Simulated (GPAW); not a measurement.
Crystal: Ti3S2.

```
CELL_PARAMETERS angstrom
2.71311 1.56642 3.23762
-2.71311 1.56642 3.23762
0.00000 -3.13283 3.23762
ATOMIC_POSITIONS crystal
Ti 0.00000 0.33565 0.66434
Ti 0.66434 0.00000 0.33565
Ti 0.33565 0.66434 0.00000
S 0.16784 0.16784 0.16784
S 0.83216 0.83216 0.83216
```

The cell comes from a database or a generator and needn't be the stable form of this composition.

| Property | Result |
| --- | --- |
| Program | GPAW 26.7.0 |
| Task | relaxation of cell and atoms |
| Functional | PBEsol |
| Dispersion | D4 |
| Potentials or basis | PAW data sets generated in the run's folder for this functional |
| Cutoff | 600 eV |
| Basis | pw |
| k mesh | 5 × 5 × 5 |
| Occupations | fermi-dirac, width 0.05 eV |
| Spin | no spin polarisation |

At the start: pressure -6.1 GPa; volume 16.51 Å³/atom.

Where does the relaxation end?

Over 11 steps the energy falls by 12.2 meV/atom and the volume is 15.75 Å³/atom (-4.6 %); space group R32 (No. 155, to 0.05 Å).

Step by step:
| step | energy change (eV) | largest force (eV/Å) | pressure (GPa) | volume (Å³) |
| --- | --- | --- | --- | --- |
| 1 | 0.0000 | 0.0466 | -6.12 | 82.56 |
| 2 | -0.0146 | 0.0405 | -5.46 | 82.11 |
| 3 | -0.0591 | 0.0889 | 0.28 | 78.73 |
| 4 | -0.0602 | 0.0683 | -0.06 | 78.90 |
| 5 | -0.0609 | 0.0423 | -0.20 | 78.95 |
| 6 | -0.0613 | 0.0500 | -0.24 | 78.92 |
| 7 | -0.0611 | 0.0474 | -0.13 | 78.84 |
| 8 | -0.0609 | 0.0312 | 0.00 | 78.75 |
| 9 | -0.0608 | 0.0124 | 0.06 | 78.71 |
| 10 | -0.0608 | 0.0064 | 0.04 | 78.72 |
| 11 | -0.0609 | 0.0132 | 0.00 | 78.74 |

Final structure:
```yaml
crystal:
  lattice:
    - [2.67041, 1.54176, 3.18745]
    - [-2.67041, 1.54176, 3.18745]
    - [0.00000, -3.08353, 3.18745]
  atoms:
    - { symbol: Ti, position: [0.00000, 0.33711, 0.66289] }
    - { symbol: Ti, position: [0.66289, 0.00000, 0.33711] }
    - { symbol: Ti, position: [0.33711, 0.66289, 0.00000] }
    - { symbol: S, position: [0.16731, 0.16731, 0.16731] }
    - { symbol: S, position: [0.83269, 0.83269, 0.83269] }
```

Caveat: the real-space grid changes only in steps as the cell moves; pairwise dispersion overbinds metals, which lowers pressure and volume.

Time and hardware: the PBEsol+D4 cell relaxation behind this (5 atoms in its input) took 3.8 min on one thread of AMD EPYC 9R45 (Zen 5). The host was shared with other jobs, which can slow a run.
